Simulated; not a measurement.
BaCuSO:

```
Ba Cu S O
1.0
     1.98668   -6.35952    0.00000
     1.98668    6.35952    0.00000
     0.00000    0.00000    6.14363
Ba Cu S O
2 2 2 2
Direct
  0.10369 0.89631 0.25000
  0.89631 0.10369 0.75000
  0.60299 0.39700 0.75000
  0.39700 0.60299 0.25000
  0.18370 0.81630 0.75000
  0.81630 0.18370 0.25000
  0.50000 0.50000 0.00000
  0.50000 0.50000 0.50000
```

The cell comes from a database or a generator and needn't be the stable form of this composition.

| Quantity | Value |
| --- | --- |
| Program | unnamed code |
| Task | single point |
| Functional | PBE |
| Potentials or basis | built-in PAW |
| Cutoff | 420 eV (not typed: the program's choice for these potentials) |
| k mesh | 7 × 7 × 5 |
| Occupations | fermi-dirac, width 0.05 eV |
| Spin | no spin polarisation |

On this cell: pressure -0.4 GPa; largest force 0.097 eV/Å; band gap on the k mesh none (metal or under the smearing width).

The same run follows on a disturbed copy (atoms moved at random, drawn with an rms of 0.05 Å):

```xyz
8
Lattice="1.9867 -6.3595 0.0000 1.9867 6.3595 0.0000 0.0000 0.0000 6.1436" Properties=species:S:1:pos:R:3 pbc="T T T"
Ba    2.0485    5.0370    1.5402
Ba    1.9543   -5.0323    4.6055
Cu    2.0058   -1.3144    4.5970
Cu    1.9778    1.2972    1.5745
S     2.0010    4.0028    4.5949
S     1.9995   -4.0280    1.5705
O     2.0183   -0.0023    0.0006
O     2.0492    0.0429    3.1184
```

Task: What changes?

Result: The energy (extrapolated to zero smearing) moves by +2.8 meV/atom; pressure -0.4 GPa; largest force 0.250 eV/Å; band gap on the k mesh none (metal or under the smearing width).

Forces in eV/Å, atoms in the order of the input:
```
Ba  -0.087  0.043 -0.087
Ba   0.148 -0.022  0.169
Cu  -0.058  0.058  0.114
Cu   0.197  0.029 -0.151
S    0.052  0.004  0.046
S   -0.111  0.098 -0.121
O   -0.041 -0.040  0.134
O   -0.100 -0.171 -0.104
```

Stress tensor (GPa, compression positive):
```
-0.56  0.03  0.04
 0.03 -0.31 -0.24
 0.04 -0.24 -0.45
```

Caveats: the run has no spin polarisation; semilocal functionals often make such compounds metallic where correlation or magnetic order opens a gap, which also shifts bond lengths.

Time and hardware: of two timed runs behind this (PBE single point; inputs of 8 atoms), the shorter took 7.9 s of wall time and the longer 32 s, on 4 threads of Arm Neoverse V1. Launch command: `dft run input.yaml --threads 4 --pin off --max-ram 10240MiB --backend cpu --events-out ev --progress --plain --runs-dir out`. The hosts were shared with other jobs. The program was a development build.
